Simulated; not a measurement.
# C3H11MoN3O: a spread of methods and bases

Aim: run C3H11MoN3O under a spread of inputs, and see what each costs and gives.

Method: the settings change from run to run; program: unnamed code, Gaussian basis.

## 1. The relaxed structure

An earlier PBE0-D4 in a triple-zeta def2 set relaxation fixed the geometry. Mo takes a core potential in def2 sets; no spin-orbit term is included.

SMILES `C[O][Mo](=[NH])(=[NH])[N](C)C`, 19 atoms, charge 0, spin multiplicity 1.

Atoms are counted from 1 here; the program's logs count them from 0.

Bond lengths: C1–O2 1.401 Å, C1–H9 1.097 Å, C1–H10 1.095 Å, C1–H11 1.096 Å, O2–Mo3 1.892 Å, Mo3–N4 1.737 Å, Mo3–N5 1.736 Å, Mo3–N6 1.934 Å, N4–H12 1.010 Å, N5–H13 1.010 Å, N6–C7 1.445 Å, N6–C8 1.445 Å, C7–H14 1.099 Å, C7–H15 1.089 Å, C7–H16 1.098 Å, C8–H17 1.098 Å, C8–H18 1.099 Å, C8–H19 1.089 Å. Angles: O2–C1–H9 111.2°, O2–C1–H10 108.9°, O2–C1–H11 111.5°, H9–C1–H10 108.2°, H9–C1–H11 108.4°, H10–C1–H11 108.7°, C1–O2–Mo3 127.7°, O2–Mo3–N4 109.0°, O2–Mo3–N5 108.0°, O2–Mo3–N6 110.7°, N4–Mo3–N5 114.4°, N4–Mo3–N6 106.9°, N5–Mo3–N6 107.8°, Mo3–N4–H12 154.5°, Mo3–N5–H13 154.1°, Mo3–N6–C7 124.0°, Mo3–N6–C8 123.3°, C7–N6–C8 112.5° and more.

## 2. PBEsol/def2-mTZVPP

Options: the search for lower states set to full.

File in.yaml:

```yaml
crystal:
  periodic: [false, false, false]
  atoms:
    - {symbol: C, position_ang: [-1.799264, -1.407656, -1.860625]}
    - {symbol: O, position_ang: [-0.421771, -1.228449, -1.677919]}
    - {symbol: Mo, position_ang: [0.503345, -0.942567, -0.052257]}
    - {symbol: N, position_ang: [-0.261616, -1.865694, 1.204190]}
    - {symbol: N, position_ang: [2.175408, -1.332154, -0.310686]}
    - {symbol: N, position_ang: [0.403522, 0.916152, 0.473386]}
    - {symbol: C, position_ang: [-0.592431, 1.448882, 1.374163]}
    - {symbol: C, position_ang: [1.385705, 1.903451, 0.087615]}
    - {symbol: H, position_ang: [-2.337979, -0.456502, -1.769707]}
    - {symbol: H, position_ang: [-1.974401, -1.804152, -2.865746]}
    - {symbol: H, position_ang: [-2.213098, -2.110308, -1.127932]}
    - {symbol: H, position_ang: [-0.300312, -2.586711, 1.910844]}
    - {symbol: H, position_ang: [3.023229, -1.853456, -0.139954]}
    - {symbol: H, position_ang: [-0.118878, 1.865949, 2.274231]}
    - {symbol: H, position_ang: [-1.291312, 0.672300, 1.680844]}
    - {symbol: H, position_ang: [-1.160345, 2.256893, 0.894054]}
    - {symbol: H, position_ang: [0.911804, 2.730332, -0.457751]}
    - {symbol: H, position_ang: [1.879592, 2.327446, 0.973268]}
    - {symbol: H, position_ang: [2.146900, 1.462043, -0.553621]}
basis:
  gaussian: {orbitals: def2-mTZVPP}
hamiltonian: {xc: {name: PBEsol}}
scf: {lower_state_search: full}
```

On the command line:

```bash
$ dft run in.yaml --threads 4 --pin off --events-out ev --progress --plain --max-ram 41984MiB --backend cpu
```

Log:

```text
Functional definition: PBEsol
  name "PBEsol"
  cite "Perdew et al., Phys. Rev. Lett. 100, 136406 (2008) doi:10.1103/PhysRevLett.100.136406"
  cite "Perdew, Burke & Ernzerhof, Phys. Rev. Lett. 77, 3865 (1996) doi:10.1103/PhysRevLett.77.3865"
  parent pbesol
  exchange = pbesol_x
  correlation = pbesol_c
2098 factors; their error is unknown
mean field evaluation 1: about -11581.2432 eV, gradient 1.4e2 eV
mean field evaluation 2: about -11360.3175 eV, gradient 3.4e2 eV
mean field evaluation 4: about -11608.8273 eV, gradient 6.6e1 eV
mean field evaluation 8: about -11617.0586 eV, gradient 4.3e0 eV
mean field evaluation 16: about -11617.0544 eV, gradient 2.6e-2 eV
mean field evaluation 32: about -11564.5410 eV, gradient 1.1e2 eV
mean field evaluation 64: about -11586.7764 eV, gradient 1.2e2 eV
mean field evaluation 96: about -11617.0942 eV, gradient 1.3e0 eV
mean field evaluation 128: about -11617.0544 eV, gradient 5.8e-3 eV
mean field -11617.05442763 eV, -426.9188758931 hartree, gradient 6.9e-5 eV, S^2 0.000000; 5 other end points of the search recorded, 0 dependent functions left out
reference -11617.05450565 eV, -426.9188787603 hartree; 36, 36 occupied and 205, 205 virtual orbitals, 2098 factors
Total energy: -11617.05450565 eV, -426.9188787603 hartree
```

It took 7.5 s on 4 threads of AMD EPYC 7R13, shared host; peak memory 0.49 GiB.

## 3. PBEsol/def2-mTZVP

Set apart from the defaults: finite nuclei, D3(BJ) with three-body dispersion.

in.yaml, as its differences from that of step 2:

```diff
@@ -23,4 +23,4 @@
 basis:
-  gaussian: {orbitals: def2-mTZVPP}
-hamiltonian: {xc: {name: PBEsol}}
-scf: {lower_state_search: full}
+  gaussian: {orbitals: def2-mTZVP, nuclear_model: gaussian}
+hamiltonian: {xc: {name: PBEsol}, dispersion: d3bjatm}
+output: {forces: true}
```

Launched as before.

Log (excerpt; [...] marks lines left out):

```text
Functional definition: PBEsol
  name "PBEsol"
  cite "Perdew et al., Phys. Rev. Lett. 100, 136406 (2008) doi:10.1103/PhysRevLett.100.136406"
  cite "Perdew, Burke & Ernzerhof, Phys. Rev. Lett. 77, 3865 (1996) doi:10.1103/PhysRevLett.77.3865"
  parent pbesol
[...]
1897 factors; their error is unknown
[...]
mean field -11616.61431299 eV, -426.9027019785 hartree, gradient 5.5e-5 eV, S^2 0.000000; 0 other end points of the search recorded, 0 dependent functions left out
[...]
reference -11616.61439300 eV, -426.9027049186 hartree; 36, 36 occupied and 168, 168 virtual orbitals, 1897 factors
Total energy: -11616.84803487 eV, -426.9112910990 hartree
Atom 0 at    -1.799264    -1.407656    -1.860625 Å, force     0.105499     0.036468     0.069751 eV/Å
Atom 1 at    -0.421771    -1.228449    -1.677919 Å, force     0.055993    -0.094757    -0.573930 eV/Å
[...]
Atom 9 at    -1.974401    -1.804152    -2.865746 Å, force    -0.074040    -0.132622    -0.336928 eV/Å
Atom 10 at    -2.213098    -2.110308    -1.127932 Å, force    -0.153620    -0.233265     0.243931 eV/Å
Atom 11 at    -0.300312    -2.586711     1.910844 Å, force    -0.002085    -0.497977     0.470463 eV/Å
Atom 12 at     3.023229    -1.853456    -0.139954 Å, force     0.558446    -0.359869     0.130387 eV/Å
Atom 13 at    -0.118878     1.865949     2.274231 Å, force     0.147143     0.145881     0.297482 eV/Å
Atom 14 at    -1.291312     0.672300     1.680844 Å, force    -0.225713    -0.253433     0.102276 eV/Å
Atom 15 at    -1.160345     2.256893     0.894054 Å, force    -0.188648     0.262445    -0.140271 eV/Å
Atom 16 at     0.911804     2.730332    -0.457751 Å, force    -0.141483     0.272707    -0.175096 eV/Å
Atom 17 at     1.879592     2.327446     0.973268 Å, force     0.164295     0.150617     0.285066 eV/Å
Atom 18 at     2.146900     1.462043    -0.553621 Å, force     0.249335    -0.144260    -0.205837 eV/Å
Dipole moment:    -0.110099     0.149496     0.292752 e Å
```

Run time: 2.9 s. Hardware: 4 threads of AMD EPYC 7R13, shared host; peak memory 0.36 GiB.

Largest force 0.862 eV/Å, dipole 1.67 D.

## 4. BLYP/x2c-TZVPPall

in.yaml, as its differences from that of step 3:

```diff
@@ -23,4 +23,4 @@
 basis:
-  gaussian: {orbitals: def2-mTZVP, nuclear_model: gaussian}
-hamiltonian: {xc: {name: PBEsol}, dispersion: d3bjatm}
+  gaussian: {orbitals: x2c-TZVPPall}
+hamiltonian: {xc: {name: BLYP}}
 output: {forces: true}
```

On the command line:

```bash
$ dft run in.yaml --threads 4 --pin off --events-out ev --progress --plain --max-ram 41984MiB --backend cuda --devices 0, --max-vram 37GiB
```

Log (excerpt; [...] marks lines left out):

```text
Functional definition: BLYP
  name "BLYP"
  cite "Becke, Phys. Rev. A 38, 3098 (1988) doi:10.1103/PhysRevA.38.3098"
  cite "Lee, Yang & Parr, Phys. Rev. B 37, 785 (1988) doi:10.1103/PhysRevB.37.785"
[...]
2336 factors; their error is unknown
[...]
mean field -119984.95572486 eV, -4409.3657941644 hartree, gradient 4.5e-5 eV, S^2 0.000000; 0 other end points of the search recorded, 0 dependent functions left out
[...]
reference -119984.95625919 eV, -4409.3658138008 hartree; 50, 50 occupied and 400, 400 virtual orbitals, 2336 factors
Total energy: -119984.95625919 eV, -4409.3658138008 hartree
Relativity: scalar
Atom 0 at    -1.799264    -1.407656    -1.860625 Å, force    -0.642616    -0.095598    -0.163479 eV/Å
Atom 1 at    -0.421771    -1.228449    -1.677919 Å, force     0.301266    -0.060357    -0.706896 eV/Å
[...]
Atom 9 at    -1.974401    -1.804152    -2.865746 Å, force    -0.059573    -0.064512    -0.167821 eV/Å
Atom 10 at    -2.213098    -2.110308    -1.127932 Å, force    -0.091959    -0.107287     0.094334 eV/Å
Atom 11 at    -0.300312    -2.586711     1.910844 Å, force    -0.030340    -0.280531     0.272756 eV/Å
Atom 12 at     3.023229    -1.853456    -0.139954 Å, force     0.328992    -0.192368     0.055055 eV/Å
Atom 13 at    -0.118878     1.865949     2.274231 Å, force     0.049975     0.088866     0.164769 eV/Å
Atom 14 at    -1.291312     0.672300     1.680844 Å, force    -0.107252    -0.063895     0.054963 eV/Å
Atom 15 at    -1.160345     2.256893     0.894054 Å, force    -0.111725     0.143995    -0.044042 eV/Å
Atom 16 at     0.911804     2.730332    -0.457751 Å, force    -0.046225     0.159645    -0.090220 eV/Å
Atom 17 at     1.879592     2.327446     0.973268 Å, force     0.099829     0.101200     0.130992 eV/Å
Atom 18 at     2.146900     1.462043    -0.553621 Å, force     0.106219    -0.017102    -0.085296 eV/Å
Dipole moment:    -0.128643     0.172178     0.259984 e Å
```

Run time: 5.5 s. Hardware: 1 × H100 (card shared with other runs) with 4 threads of AMD EPYC 7R13, shared host; peak host memory 0.99 GiB.

Largest force 1.392 eV/Å, dipole 1.62 D.

## 5. r2SCAN/def2-TZVPP

This run has rVV10 dispersion, high accuracy.

in.yaml, as its differences from that of step 4:

```diff
@@ -23,4 +23,4 @@
 basis:
-  gaussian: {orbitals: x2c-TZVPPall}
-hamiltonian: {xc: {name: BLYP}}
-output: {forces: true}
+  gaussian: {orbitals: def2-TZVPP}
+hamiltonian: {xc: {name: r2SCAN}, dispersion: rvv10}
+accuracy: high
```

Same command.

Log (excerpt; [...] marks lines left out):

```text
Functional definition: r2SCAN+rVV10
  name "r2SCAN+rVV10"
  cite "Furness, Kaplan, Ning, Perdew & Sun, J. Phys. Chem. Lett. 11, 8208 (2020) doi:10.1021/acs.jpclett.0c02405"
  cite "Furness, Kaplan, Ning, Perdew & Sun, J. Phys. Chem. Lett. 11, 9248 (2020) doi:10.1021/acs.jpclett.0c03077"
  cite "Vydrov & Van Voorhis, J. Chem. Phys. 133, 244103 (2010) doi:10.1063/1.3521275"
  cite "Sabatini, Gorni & de Gironcoli, Phys. Rev. B 87, 041108(R) (2013) doi:10.1103/PhysRevB.87.041108"
  cite "Ning et al., Phys. Rev. B 106, 075422 (2022) doi:10.1103/PhysRevB.106.075422"
  parent "r2scan"
[...]
7807 factors; integrals over basis functions are off by at most 9.0e-7 eV
[...]
mean field -11662.78014569 eV, -428.5992650376 hartree, gradient 2.0e-8 eV, S^2 0.000000; 0 other end points of the search recorded, 0 dependent functions left out
reference -11662.78014782 eV, -428.5992651162 hartree; 36, 36 occupied and 391, 391 virtual orbitals, 7807 factors
Total energy: -11662.78014782 eV, -428.5992651162 hartree
```

Run time: 17 s. Hardware: 1 × H100 (card shared with other runs) with 4 threads of AMD EPYC 7R13, shared host; peak host memory 2 GiB.

## 6. PBE0/def2-mTZVP

Set apart from the defaults: the search for lower states set to light.

in.yaml, as its differences from that of step 5:

```diff
@@ -23,4 +23,5 @@
 basis:
-  gaussian: {orbitals: def2-TZVPP}
-hamiltonian: {xc: {name: r2SCAN}, dispersion: rvv10}
-accuracy: high
+  gaussian: {orbitals: def2-mTZVP}
+hamiltonian: {xc: {name: PBE0}}
+scf: {lower_state_search: light}
+output: {forces: true}
```

On the command line:

```bash
$ dft run in.yaml --threads 4 --pin off --events-out ev --progress --plain --max-ram 41984MiB --backend cpu
```

Log (excerpt; [...] marks lines left out):

```text
Functional definition: PBE0
  name "PBE0"
  cite "Adamo & Barone, J. Chem. Phys. 110, 6158 (1999) doi:10.1063/1.478522"
  cite "Perdew, Burke & Ernzerhof, Phys. Rev. Lett. 77, 3865 (1996) doi:10.1103/PhysRevLett.77.3865"
  parent pbe
[...]
1982 factors; integrals over basis functions are off by at most 1.1e-3 eV
[...]
mean field -11655.93275842 eV, -428.3476281970 hartree, gradient 3.0e-5 eV, S^2 0.000000; 0 other end points of the search recorded, 0 dependent functions left out
[...]
reference -11655.93281748 eV, -428.3476303675 hartree; 36, 36 occupied and 168, 168 virtual orbitals, 1982 factors
Total energy: -11655.93281748 eV, -428.3476303675 hartree
Atom 0 at    -1.799264    -1.407656    -1.860625 Å, force    -0.065788    -0.001982     0.024006 eV/Å
Atom 1 at    -0.421771    -1.228449    -1.677919 Å, force    -0.110958    -0.088929    -0.477165 eV/Å
[...]
Atom 9 at    -1.974401    -1.804152    -2.865746 Å, force    -0.010777     0.000688     0.002025 eV/Å
Atom 10 at    -2.213098    -2.110308    -1.127932 Å, force    -0.018714    -0.001726    -0.012293 eV/Å
Atom 11 at    -0.300312    -2.586711     1.910844 Å, force     0.045560    -0.150174     0.123298 eV/Å
Atom 12 at     3.023229    -1.853456    -0.139954 Å, force     0.135587    -0.124388     0.069493 eV/Å
Atom 13 at    -0.118878     1.865949     2.274231 Å, force    -0.018026     0.005592     0.010384 eV/Å
Atom 14 at    -1.291312     0.672300     1.680844 Å, force    -0.003242     0.021843     0.010468 eV/Å
Atom 15 at    -1.160345     2.256893     0.894054 Å, force    -0.009336    -0.000015     0.014566 eV/Å
Atom 16 at     0.911804     2.730332    -0.457751 Å, force     0.015400     0.005879    -0.002369 eV/Å
Atom 17 at     1.879592     2.327446     0.973268 Å, force     0.013389     0.012926    -0.009997 eV/Å
Atom 18 at     2.146900     1.462043    -0.553621 Å, force     0.002781     0.022255     0.005143 eV/Å
Dipole moment:    -0.094235     0.131077     0.316274 e Å
```

Run time: 4.9 s. Hardware: 4 threads of AMD EPYC 7R13, shared host; peak memory 0.72 GiB.

Largest force 0.516 eV/Å, dipole 1.71 D.

(Part 1 of 2 ends here.)
